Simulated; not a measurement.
# KSbO3: a relaxation

The task: find the equilibrium cell of KSbO3.

Program: an electronic-structure code. Level of theory: DFT PBE, scalar-relativistic, plane waves, PAW. These are calculated values, not measurements.

2 further runs of the same task are left out: 2 that didn't finish.

## (1) Starting point

Symmetry: R-3, No. 148, trigonal system. The conventional cell has a = 5.361 Å, b = 5.361 Å, c = 18.211 Å, α = 90.00°, β = 90.00°, γ = 120.00°. Around K (site symmetry 3) lie 3 O at 2.46 Å. Sb (site symmetry 3) has 6 O at 1.96 to 2.09 Å as nearest neighbours. O (site symmetry 1) has 2 Sb at 1.96 to 2.09 Å and 1 K at 2.46 Å as nearest neighbours.

Structure file:

```cif
data_structure
_symmetry_space_group_name_H-M 'P 1'
_symmetry_Int_Tables_number 1
_cell_length_a 6.8140
_cell_length_b 6.8140
_cell_length_c 6.8140
_cell_angle_alpha 46.330
_cell_angle_beta 46.330
_cell_angle_gamma 46.330
_cell_volume 151.09
loop_
_atom_site_label
_atom_site_type_symbol
_atom_site_fract_x
_atom_site_fract_y
_atom_site_fract_z
_atom_site_occupancy
K1 K 0.64400 0.64400 0.64400 1
K2 K 0.35600 0.35600 0.35600 1
Sb1 Sb 0.83900 0.83900 0.83900 1
Sb2 Sb 0.16100 0.16100 0.16100 1
O1 O 0.77000 0.09000 0.48000 1
O2 O 0.09000 0.48000 0.77000 1
O3 O 0.48000 0.77000 0.09000 1
O4 O 0.23000 0.91000 0.52000 1
O5 O 0.91000 0.52000 0.23000 1
O6 O 0.52000 0.23000 0.91000 1
```

The structure comes from the Crystallography Open Database.

## (2) Probe: one point at the start

input.yaml

```yaml
crystal:
  lattice:
    - [2.6804945425, 1.5475842457, 6.0704618771]
    - [-2.6804945425, 1.5475842457, 6.0704618771]
    - [0.0, -3.0951684913, 6.0704618771]
  atoms:
    - { symbol: K, position: [0.644, 0.644, 0.644] }
    - { symbol: K, position: [0.356, 0.356, 0.356] }
    - { symbol: Sb, position: [0.839, 0.839, 0.839] }
    - { symbol: Sb, position: [0.161, 0.161, 0.161] }
    - { symbol: O, position: [0.77, 0.09, 0.48] }
    - { symbol: O, position: [0.09, 0.48, 0.77] }
    - { symbol: O, position: [0.48, 0.77, 0.09] }
    - { symbol: O, position: [0.23, 0.91, 0.52] }
    - { symbol: O, position: [0.91, 0.52, 0.23] }
    - { symbol: O, position: [0.52, 0.23, 0.91] }
basis:
  ecutwfc: 420
kpoints:
  mp_grid: { grid: [6, 6, 6] }
hamiltonian:
  xc: pbe
scf:
  occupations: { method: gaussian, width: 0.1 }
output:
  forces: true
  stress: true
  eigenvalues: true
```

Launch:

```console
$ dft run input.yaml --threads 2 --pin off --max-ram 5120MiB --backend cpu --events-out ev --progress --plain --runs-dir out
```

The log of the run, shortened:

```text
Warning: RAYON_NUM_THREADS=2 ignored (pool sized by the plan → 2); use --threads N
[...]
Pseudopotentials: kind: paw
Pseudopotential: K, paw, valence charge 9, recommended cutoff 420 eV (normal), K.paw
Pseudopotential: Sb, paw, valence charge 15, recommended cutoff 420 eV (normal), Sb.paw
Pseudopotential: O, paw, valence charge 6, recommended cutoff 420 eV (normal), O.paw
Functional definition: PBE
[...]
Crystal: 10 atoms, lattice volume = 151.092 Å³
Basis set: ecut = 420 eV, 2979 PW (Γ), exchange–correlation on 96×96×96 points (8 copies of the dense FFT grid, shifted against one another)
Bands: 52, of which v1, the nominal top of the filled ones, is band 42 counted from 1 (41 counted from 0)
Symmetry: 6 space group operations
[...]
E sigma→0 (E₀):  -19447.829656 eV
Fermi energy:    7.361741 eV
[...]
--- Forces (eV/Å), atoms counted from 1 ---
  atom   1  K     -0.00000000     0.00000000     0.42919610
  atom   2  K      0.00000000    -0.00000000    -0.42919610
  atom   3  Sb     0.00000000     0.00000000     1.18789252
  atom   4  Sb    -0.00000000    -0.00000000    -1.18789252
  atom   5  O      1.09695273     1.59529842    -1.33398703
  atom   6  O      0.83309259    -1.74763814    -1.33398703
  atom   7  O     -1.93004533     0.15233973    -1.33398703
  atom   8  O     -1.09695273    -1.59529842     1.33398703
[...]
--- Stress (GPa, compression-positive) ---
        5.622224       0.000000       0.000000
       -0.000000       5.622224       0.000000
        0.000000       0.000000      11.472434
  P = ⅓ Tr σ = 7.5723 GPa (75.723 kbar)
--- Band table (eV; the first three rows and the last of 40) ---
[...]
```

Run time: 9 s. Hardware: 2 threads of Arm Neoverse V1, shared host; peak memory 0.59 GiB.

The probe gives pressure 7.6 GPa, largest force 2.35 eV/Å, gap on this mesh 2.16 eV. 

## (3) A loose first relaxation

input.yaml, as its differences from that of step 2:

```diff
@@ -28 +28,6 @@
   eigenvalues: true
+relax:
+  adjacent_minimum: "off"
+  f_tol: 0.05
+  max_steps: 80
+  cell: { stress_tol: 0.5 }
```

Launch:

```console
$ dft run input.yaml --threads 2 --pin off --max-ram 5120MiB --backend cpu --events-out ev --progress --plain --runs-dir out
```

The log of the run:

```text
Warning: RAYON_NUM_THREADS=2 ignored (pool sized by the plan → 2); use --threads N
Engine: dft, aarch64-unknown-linux-gnu
[... 5 set-up lines as earlier in the session ...]
  parameter kappa = 0.804
  parameter beta = 0.06672455060314922
  exchange = pbe_x(kappa = kappa, mu = beta*pi^2/3)
  correlation = pbe_c(beta = beta)
Crystal: 10 atoms, lattice volume = 151.092 Å³
Basis set: ecut = 420 eV, 2979 PW (Γ), exchange–correlation on 96×96×96 points (8 copies of the dense FFT grid, shifted against one another)
Bands: 52, of which v1, the nominal top of the filled ones, is band 42 counted from 1 (41 counted from 0)
[... 1 set-up line as earlier in the session ...]
Space group: R-3 (ITA 148), of the structure as read, at distance tolerance 5.3e-5 Å
k-points: 40 of 216
Non-local potential: K, projectors of the file, l = 0: 3, l = 1: 2, l = 2: 2
Non-local potential: Sb, projectors of the file, l = 0: 2, l = 1: 2, l = 2: 2, l = 3: 2
Non-local potential: O, projectors of the file, l = 0: 2, l = 1: 2, l = 2: 1
PAW form: soft (Blöchl's): semilocal exchange-correlation on the pseudo side does not see the compensation charge
PAW one-centre angular grid: K, 110 points (default); XC on 64 Gauss nodes
PAW one-centre angular grid: Sb, 590 points (default); XC on 64 Gauss nodes
PAW one-centre angular grid: O, 110 points (default); XC on 64 Gauss nodes
Initial density: superposition of atomic densities (neutral atoms: chi_scale 0, normalization atom), corrected by the library's trained network
Initial wavefunctions: pseudopotential atomic-orbital guess
Functional: x = pbe(κ = 0.804, μ = 0.2195149727645171), c = pbe(β = 0.06672455060314922)
SCF iter   1: F=—  HF=-19447.828507 eV  |F-HF|=—  |Δ(HF+E_count)|=         —  Δρ=1.65e-3  dr2=1.66e-3  ethr=1.77e-3  ⟨swp⟩=7.1  Hψ=9385  notcnv=0  defer=39
preconditioner: auto → Resta (q_TF=auto, 2.474 Å⁻¹)  ε∞=2.9  [insulator: Δε(μ)=2.165 eV  Ē_g=20.261 eV  σ=0.100 eV  W_gap=1.00  n_scr=34 (ndim 8)  ℏωp=27.7 eV  f_vac=0.130  D(μ)=0.00/eV (n_scr^D=0)  ε∞_Penn≈2.9]
SCF iter   2: F=—  HF=-19447.828604 eV  |F-HF|=—  |Δ(HF+E_count)|=   9.72e-5  Δρ=8.37e-4  dr2=3.84e-4  ethr=1.98e-6  ⟨swp⟩=2.0  Hψ=4080  notcnv=0  defer=46
SCF iter   3: F=—  HF=-19447.829301 eV  |F-HF|=—  |Δ(HF+E_count)|=   6.96e-4  Δρ=3.27e-4  dr2=9.25e-5  ethr=4.57e-7  ⟨swp⟩=2.0  Hψ=3307  notcnv=0  defer=46
SCF iter   4: F=—  HF=-19447.829636 eV  |F-HF|=—  |Δ(HF+E_count)|=   3.36e-4  Δρ=6.75e-5  dr2=9.92e-6  ethr=1.10e-7  ⟨swp⟩=2.0  Hψ=2972  notcnv=0  defer=46
SCF iter   5: F=—  HF=-19447.829656 eV  |F-HF|=—  |Δ(HF+E_count)|=   1.93e-5  Δρ=2.84e-5  dr2=1.24e-6  ethr=1.18e-8  ⟨swp⟩=2.0  Hψ=3618  notcnv=0  defer=46
SCF iter   6: F=—  HF=-19447.829656 eV  |F-HF|=—  |Δ(HF+E_count)|=   4.02e-7  Δρ=1.22e-5  dr2=1.99e-7  ethr=1.48e-9  ⟨swp⟩=2.0  Hψ=3620  notcnv=0  defer=46
SCF iter   7: F=-19447.829656 eV  HF=-19447.829656 eV  |F-HF|=1.44e-8  |Δ(HF+E_count)|=   2.25e-7  Δρ=2.94e-6  dr2=1.13e-8  ethr=1.19e-10  ⟨swp⟩=12.1  Hψ=9728  notcnv=0
SCF 1 converged in 7 iterations: F = -19447.829656 eV  dr2 = 1.13e-8
relax step   1: F+E_penalty+E_count = -19447.82965619 eV  Δ(F+E_penalty+E_count) = +0.000e0 eV  max|allowed force component| = 1.930e0 eV/Å  Δτ_max = 0.0000 Å  P = +7.572 GPa  Ω = 151.092 Å³  (7 SCF iters, dr2 threshold 1.00e-7 eV, accepted)
Crystal: 10 atoms, lattice volume = 158.672 Å³
Basis set: ecut = 420 eV, 3081 PW (Γ), exchange–correlation on 96×96×96 points (8 copies of the dense FFT grid, shifted against one another)
Initial density: handed on by an earlier stage of this run
Initial wavefunctions: those handed on with the density
iter 1 solved again at ethr=4.23e-4 eV; its pass at ethr=3.10e-3 eV (dr2=3.56e-1 eV) is discarded
SCF iter   1: F=—  HF=-19449.705941 eV  |F-HF|=—  |Δ(HF+E_count)|=         —  Δρ=2.86e-2  dr2=3.60e-1  ethr=4.23e-4  ⟨swp⟩=2.7  Hψ=10494  notcnv=0
preconditioner: auto → Resta (q_TF=auto, 2.454 Å⁻¹)  ε∞=2.8  [insulator: Δε(μ)=2.579 eV  Ē_g=20.329 eV  σ=0.100 eV  W_gap=1.00  n_scr=34 (ndim 8)  ℏωp=27.0 eV  f_vac=0.145  D(μ)=0.00/eV (n_scr^D=0)  ε∞_Penn≈2.8]
SCF iter   2: F=—  HF=-19449.672655 eV  |F-HF|=—  |Δ(HF+E_count)|=   3.33e-2  Δρ=1.39e-2  dr2=9.21e-2  ethr=4.23e-4  ⟨swp⟩=2.9  Hψ=3914  notcnv=0
SCF iter   3: F=—  HF=-19449.673515 eV  |F-HF|=—  |Δ(HF+E_count)|=   8.60e-4  Δρ=2.52e-3  dr2=8.27e-3  ethr=1.10e-4  ⟨swp⟩=2.8  Hψ=3873  notcnv=0
SCF iter   4: F=—  HF=-19449.672267 eV  |F-HF|=—  |Δ(HF+E_count)|=   1.25e-3  Δρ=8.34e-4  dr2=1.02e-3  ethr=9.84e-6  ⟨swp⟩=2.6  Hψ=3188  notcnv=0
SCF iter   5: F=—  HF=-19449.672280 eV  |F-HF|=—  |Δ(HF+E_count)|=   1.36e-5  Δρ=2.17e-4  dr2=1.05e-4  ethr=1.21e-6  ⟨swp⟩=2.0  Hψ=2731  notcnv=0
SCF iter   6: F=—  HF=-19449.672421 eV  |F-HF|=—  |Δ(HF+E_count)|=   1.41e-4  Δρ=5.54e-5  dr2=6.98e-6  ethr=1.26e-7  ⟨swp⟩=2.1  Hψ=3580  notcnv=0
SCF iter   7: F=-19449.672430 eV  HF=-19449.672428 eV  |F-HF|=1.02e-6  |Δ(HF+E_count)|=   7.25e-6  Δρ=1.23e-5  dr2=4.13e-7  ethr=1.19e-9  ⟨swp⟩=9.8  Hψ=10053  notcnv=0
SCF 2 converged in 7 iterations: F = -19449.672430 eV  dr2 = 4.13e-7
relax step   2: F+E_penalty+E_count = -19449.67242951 eV  Δ(F+E_penalty+E_count) = -1.843e0 eV  max|allowed force component| = 1.034e0 eV/Å  Δτ_max = 0.1949 Å  P = -0.065 GPa  Ω = 158.672 Å³  energy of the carried Pulay correction = -2.348e-2 eV  (7 SCF iters, dr2 threshold 1.00e-6 eV, accepted)
Crystal: 10 atoms, lattice volume = 163.673 Å³
Basis set: ecut = 420 eV, 3207 PW (Γ), exchange–correlation on 96×96×96 points (8 copies of the dense FFT grid, shifted against one another)
iter 1 solved again at ethr=7.20e-4 eV; its pass at ethr=3.10e-3 eV (dr2=6.05e-1 eV) is discarded
SCF iter   1: F=—  HF=-19450.174011 eV  |F-HF|=—  |Δ(HF+E_count)|=         —  Δρ=2.61e-2  dr2=6.06e-1  ethr=7.20e-4  ⟨swp⟩=2.7  Hψ=10212  notcnv=0
preconditioner: auto → Resta (q_TF=auto, 2.441 Å⁻¹)  ε∞=2.7  [insulator: Δε(μ)=2.784 eV  Ē_g=20.557 eV  σ=0.100 eV  W_gap=1.00  n_scr=34 (ndim 8)  ℏωp=26.6 eV  f_vac=0.155  D(μ)=0.00/eV (n_scr^D=0)  ε∞_Penn≈2.7]
SCF iter   2: F=—  HF=-19450.035826 eV  |F-HF|=—  |Δ(HF+E_count)|=   1.38e-1  Δρ=1.18e-2  dr2=1.07e-1  ethr=7.20e-4  ⟨swp⟩=2.5  Hψ=3459  notcnv=0
SCF iter   3: F=—  HF=-19450.022544 eV  |F-HF|=—  |Δ(HF+E_count)|=   1.33e-2  Δρ=3.56e-3  dr2=1.42e-2  ethr=1.27e-4  ⟨swp⟩=2.0  Hψ=3275  notcnv=0
SCF iter   4: F=—  HF=-19450.020519 eV  |F-HF|=—  |Δ(HF+E_count)|=   2.02e-3  Δρ=9.44e-4  dr2=1.35e-3  ethr=1.69e-5  ⟨swp⟩=2.0  Hψ=2770  notcnv=0
SCF iter   5: F=—  HF=-19450.020583 eV  |F-HF|=—  |Δ(HF+E_count)|=   6.37e-5  Δρ=2.33e-4  dr2=7.81e-5  ethr=1.61e-6  ⟨swp⟩=2.5  Hψ=3156  notcnv=0
SCF iter   6: F=—  HF=-19450.020752 eV  |F-HF|=—  |Δ(HF+E_count)|=   1.70e-4  Δρ=3.88e-5  dr2=3.21e-6  ethr=9.30e-8  ⟨swp⟩=2.0  Hψ=3001  notcnv=0  defer=1
SCF iter   7: F=-19450.020757 eV  HF=-19450.020757 eV  |F-HF|=3.08e-7  |Δ(HF+E_count)|=   4.46e-6  Δρ=9.23e-6  dr2=1.81e-7  ethr=1.19e-9  ⟨swp⟩=11.3  Hψ=10366  notcnv=0
SCF 3 converged in 7 iterations: F = -19450.020757 eV  dr2 = 1.81e-7
relax step   3: F+E_penalty+E_count = -19450.02075725 eV  Δ(F+E_penalty+E_count) = -3.483e-1 eV  max|allowed force component| = 8.044e-1 eV/Å  Δτ_max = 0.1900 Å  P = +1.959 GPa  Ω = 163.673 Å³  energy of the carried Pulay correction = -3.836e-2 eV  (7 SCF iters, dr2 threshold 1.00e-6 eV, accepted)
[... 11 lines left out ...]
relax step   4: F+E_penalty+E_count = -19450.12487310 eV  Δ(F+E_penalty+E_count) = -1.041e-1 eV  max|allowed force component| = 2.367e-1 eV/Å  Δτ_max = 0.1025 Å  P = +2.037 GPa  Ω = 156.270 Å³  energy of the carried Pulay correction = -1.616e-2 eV  (6 SCF iters, dr2 threshold 1.00e-6 eV, accepted)
[... 11 lines left out ...]
relax step   5: F+E_penalty+E_count = -19450.16363603 eV  Δ(F+E_penalty+E_count) = -3.876e-2 eV  max|allowed force component| = 1.378e-1 eV/Å  Δτ_max = 0.0305 Å  P = -0.322 GPa  Ω = 160.597 Å³  energy of the carried Pulay correction = -2.926e-2 eV  (6 SCF iters, dr2 threshold 1.00e-6 eV, accepted)
[... 11 lines left out ...]
relax step   6: F+E_penalty+E_count = -19450.16895588 eV  Δ(F+E_penalty+E_count) = -5.320e-3 eV  max|allowed force component| = 8.608e-2 eV/Å  Δτ_max = 0.0245 Å  P = +0.014 GPa  Ω = 160.131 Å³  energy of the carried Pulay correction = -2.787e-2 eV  (6 SCF iters, dr2 threshold 1.00e-6 eV, accepted)
[... 9 lines left out ...]
relax step   7: F+E_penalty+E_count = -19450.17052693 eV  Δ(F+E_penalty+E_count) = -1.571e-3 eV  max|allowed force component| = 1.421e-2 eV/Å  Δτ_max = 0.0100 Å  P = +0.035 GPa  Ω = 159.992 Å³  energy of the carried Pulay correction = -2.745e-2 eV  (4 SCF iters, dr2 threshold 4.63e-7 eV, accepted)
Initial wavefunctions: pseudopotential atomic-orbital guess (no wavefunctions were taken with the density)
iter 1 solved again at ethr=2.10e-7 eV; its pass at ethr=3.10e-3 eV (dr2=1.76e-4 eV) is discarded
SCF iter   1: F=—  HF=-19450.205905 eV  |F-HF|=—  |Δ(HF+E_count)|=         —  Δρ=5.22e-4  dr2=6.23e-5  ethr=2.10e-7  ⟨swp⟩=3.0  Hψ=14553  notcnv=0
preconditioner: auto → Resta (q_TF=auto, 2.451 Å⁻¹)  ε∞=2.7  [insulator: Δε(μ)=2.703 eV  Ē_g=20.438 eV  σ=0.100 eV  W_gap=1.00  n_scr=34 (ndim 8)  ℏωp=26.9 eV  f_vac=0.139  D(μ)=0.00/eV (n_scr^D=0)  ε∞_Penn≈2.7]
SCF iter   2: F=—  HF=-19450.206884 eV  |F-HF|=—  |Δ(HF+E_count)|=   9.80e-4  Δρ=2.46e-4  dr2=1.68e-5  ethr=7.42e-8  ⟨swp⟩=2.0  Hψ=3255  notcnv=0
SCF iter   3: F=—  HF=-19450.207179 eV  |F-HF|=—  |Δ(HF+E_count)|=   2.95e-4  Δρ=1.00e-4  dr2=1.92e-6  ethr=2.00e-8  ⟨swp⟩=2.0  Hψ=2571  notcnv=0
SCF iter   4: F=—  HF=-19450.207339 eV  |F-HF|=—  |Δ(HF+E_count)|=   1.60e-4  Δρ=4.57e-6  dr2=2.00e-8  ethr=2.29e-9  ⟨swp⟩=2.0  Hψ=3280  notcnv=0
SCF iter   5: F=-19450.207339 eV  HF=-19450.207339 eV  |F-HF|=2.11e-9  |Δ(HF+E_count)|=   1.98e-8  Δρ=8.79e-7  dr2=1.81e-9  ethr=1.19e-11  ⟨swp⟩=7.5  Hψ=8361  notcnv=0
SCF 8 converged in 5 iterations: F = -19450.207339 eV  dr2 = 1.81e-9
relax step   8: F+E_penalty+E_count = -19450.20733929 eV  Δ(F+E_penalty+E_count) = -3.681e-2 eV  max|allowed force component| = 1.459e-2 eV/Å  Δτ_max = 0.0000 Å  P = +0.395 GPa  Ω = 159.992 Å³  stress off target by 4.44e-1 GPa  SCF on the basis re-selected at this cell (its energy is not comparable with the rows above)  (5 SCF iters)
basis re-selected at this cell: Δ(F+E_penalty+E_count) = -3.681e-2 eV, ΔP = +0.360 GPa vs the last step (what re-selecting the basis moved, of the pressure what is left beyond the Pulay correction that the steps carried, after the strain that the cell walked since its last selection, with what the two solves' SCF thresholds leave and, on support functions, any second-order correction that the steps lacked; it is no measure of the basis error at this ecutwfc). This SCF's stress stands 4.44e-1 GPa from its target on what of the cell is left free (relax.cell.stress_tol is 5.00e-1 GPa) and its largest allowed force component is 1.46e-2 eV/Å (relax.f_tol is 5.00e-2 eV/Å): within both
SCF converged after 5 iterations
Free energy (F): -19450.207339 eV
Harris-Foulkes:  -19450.207339 eV  (|F-HF|=2.11e-9)
Internal energy: -19450.207339 eV  (E = F + TS)
E sigma→0 (E₀):  -19450.207339 eV
Fermi energy:    6.397119 eV
--- Per-component energies (eV) ---
  E_band       = -643.462473
  E_kinetic    = 1979.249506
  E_local      = -7855.122391  (includes V_loc(G=0)·N_el)
  E_nonlocal   = 1054.132372
  E_hartree    = 3278.222106
  E_xc         = -991.154420
  E_vxc        = -1089.478775  (∫ρ·V_xc dr)
  E_paw        = -11679.224086  (= ΣΔE_a)
  E_vpaw       = -1288.703405  (= ΣTr[D̂ρ^β])
  E_aug_tail   = 0.014510  (compensation charges beyond the density's cutoff)
  E_ewald      = -5236.324936
  E_smearing   = -0.000000  (= −TS)
  E_closure    = -0.000000  (closes the sum)
  Σ components = -19450.207339   (vs F -19450.207339, Δ=0.00e0)
--- Forces (eV/Å), atoms counted from 1 ---
  atom   1  K     -0.00000000    -0.00000000    -0.01458844
  atom   2  K      0.00000000     0.00000000     0.01458844
  atom   3  Sb     0.00000000     0.00000000     0.01113812
  atom   4  Sb    -0.00000000    -0.00000000    -0.01113812
  atom   5  O     -0.00448496    -0.00049069    -0.00357351
  atom   6  O      0.00181753     0.00412944    -0.00357351
  atom   7  O      0.00266743    -0.00363874    -0.00357351
  atom   8  O      0.00448496     0.00049069     0.00357351
  atom   9  O     -0.00181753    -0.00412944     0.00357351
  atom  10  O     -0.00266743     0.00363874     0.00357351
  max |Σ_I F_I| component: 3.04e-18 eV/Å
--- Stress (GPa, compression-positive) ---
        0.369940       0.000000       0.000000
       -0.000000       0.369940       0.000000
        0.000000       0.000000       0.443989
  P = ⅓ Tr σ = 0.3946 GPa (3.946 kbar)
--- Band table (eV; the first three rows and the last of 40) ---
  k-point 0: bands = ["-22.8375", "-22.8375", "-22.7928", "-22.7928", "-22.7011", "-22.6730", "-22.6730", "-22.6480", "-22.6480", "-22.6379", "-22.2200", "-22.0801", "-13.2337", "-11.3961", "-11.3225", "-11.3225", "-10.2948", "-10.2948", "-5.9438", "-5.9438", "-5.6338", "-5.5801", "-5.4826", "-5.4826", "-3.6277", "-0.3895", "0.3589", "1.6066", "1.6066", "1.6301", "1.6301", "4.0321", "4.0321", "4.4136", "4.4902", "4.4916", "4.5022", "4.5022", "4.7379", "4.7379", "4.8660", "4.8660", "7.7447", "10.4839", "12.1311", "12.6513", "13.6524", "13.6524", "13.7502", "13.7502", "13.7875", "15.0149"]
  k-point 1: bands = ["-22.8523", "-22.8458", "-22.7829", "-22.7767", "-22.7024", "-22.6819", "-22.6780", "-22.6436", "-22.6407", "-22.6369", "-22.2116", "-22.0882", "-13.1482", "-11.4885", "-11.4033", "-11.2707", "-10.3487", "-10.2863", "-5.9531", "-5.9169", "-5.6542", "-5.5766", "-5.4906", "-5.4704", "-3.3922", "-0.5005", "0.4084", "1.5615", "1.6022", "1.6669", "1.8505", "3.6167", "3.9959", "4.1596", "4.3646", "4.4830", "4.5445", "4.5567", "4.7286", "4.7578", "4.8979", "4.9697", "8.1809", "10.4688", "12.2926", "12.6187", "13.2139", "13.4882", "13.7319", "13.8569", "14.4787", "14.7394"]
  k-point 2: bands = ["-22.8712", "-22.8583", "-22.7640", "-22.7532", "-22.7093", "-22.6990", "-22.6826", "-22.6428", "-22.6306", "-22.6299", "-22.1902", "-22.1092", "-12.9160", "-11.8630", "-11.4265", "-11.1329", "-10.4859", "-10.2776", "-5.9674", "-5.8914", "-5.6918", "-5.5601", "-5.4923", "-5.4487", "-2.8130", "-0.8573", "0.5881", "1.4798", "1.6144", "1.7475", "2.1896", "3.1221", "3.6325", "3.9670", "4.1498", "4.4963", "4.5313", "4.5633", "4.7880", "4.8568", "4.9271", "4.9886", "9.0090", "10.3610", "12.4242", "12.7510", "13.0598", "13.3920", "13.5957", "14.0280", "14.3562", "14.4277"]
  k-point 39: bands = ["-22.8374", "-22.8374", "-22.7928", "-22.7928", "-22.7009", "-22.6729", "-22.6729", "-22.6480", "-22.6480", "-22.6380", "-22.2194", "-22.0803", "-13.2607", "-11.3471", "-11.3204", "-11.3204", "-10.3014", "-10.3014", "-5.9083", "-5.9083", "-5.6511", "-5.6363", "-5.5046", "-5.5046", "-3.6300", "-0.1834", "0.3721", "1.5107", "1.5107", "1.6706", "1.6706", "3.9750", "3.9761", "3.9761", "4.3834", "4.4844", "4.4844", "4.5827", "4.8724", "4.8724", "4.8785", "4.8785", "8.3028", "10.3647", "11.3868", "13.2088", "13.4716", "13.4716", "13.8386", "14.0591", "14.0591", "14.9284"]
--- Relaxed structure (7 steps of the walk, 7 accepted, 1 SCFs on fresh bases) ---
  F+E_penalty+E_count = -19450.20733929 eV   max|allowed force component| = 1.459e-2 eV/Å   (the final SCF, on the basis selected at the relaxed cell)
  cell:  # Å, volume = 159.9922 Å³
    - [2.736945442583676, 1.5801761880499334, 6.165606428947147]
    - [-2.736945442583676, 1.5801761880499334, 6.165606428947147]
    - [1.9739697188843e-18, -3.160352376049082, 6.165606428960163]
  atoms:
    - { symbol: K, position: [0.6398161734880635, 0.6398161734880635, 0.6398161734880634] }
    - { symbol: K, position: [0.3601838265119367, 0.3601838265119367, 0.3601838265119367] }
    - { symbol: Sb, position: [0.8359816855489046, 0.8359816855489046, 0.8359816855489046] }
    - { symbol: Sb, position: [0.16401831445109535, 0.16401831445109535, 0.16401831445109533] }
    - { symbol: O, position: [0.8343312956236932, 0.035306631991784965, 0.44223946262877656] }
    - { symbol: O, position: [0.03530663199178469, 0.4422394626287764, 0.8343312956236932] }
    - { symbol: O, position: [0.44223946262877645, 0.8343312956236931, 0.03530663199178474] }
    - { symbol: O, position: [0.16566870437630704, 0.9646933680082153, 0.5577605373712234] }
    - { symbol: O, position: [0.9646933680082153, 0.5577605373712236, 0.16566870437630693] }
    - { symbol: O, position: [0.5577605373712238, 0.16566870437630704, 0.9646933680082153] }
```

It took 84 s on 2 threads of Arm Neoverse V1, shared host; peak memory 0.62 GiB.

The steps of the relaxation:

```
step  E - E(step 1) (eV/cell)  largest force component (eV/Å)  pressure (GPa)  volume (Å³)
   1                   0.0000                          1.9300            7.57       151.09
   2                  -1.8428                          1.0338           -0.06       158.67
   3                  -2.1911                          0.8044            1.96       163.67
   4                  -2.2952                          0.2367            2.04       156.27
   5                  -2.3340                          0.1378           -0.32       160.60
   6                  -2.3393                          0.0861            0.01       160.13
   7                  -2.3409                          0.0142            0.03       159.99
   8                  -2.3777                          0.0146            0.39       159.99
```

Step 1 is the start. Step 8 repeats the geometry before it on a plane-wave basis chosen anew for that cell, so its energy need not be comparable with the rows above.

Lengths and angles in the start's conventional setting:

|  | before | after | change |
| --- | --- | --- | --- |
| a (Å) | 5.361 | 5.474 | +2.1 % |
| b (Å) | 5.361 | 5.474 | +2.1 % |
| c (Å) | 18.211 | 18.497 | +1.6 % |
| volume (Å³/atom) | 15.11 | 16.00 | +5.9 % |
| shortest distance (Å) | 1.957 | 2.027 | +3.6 % |
| space group (0.01 Å) | R-3 | R-3 | same |

Forces and stress were held to the start's 6 operations: a distortion of lower symmetry was not tested.

(Continued in part 2 of 2.)
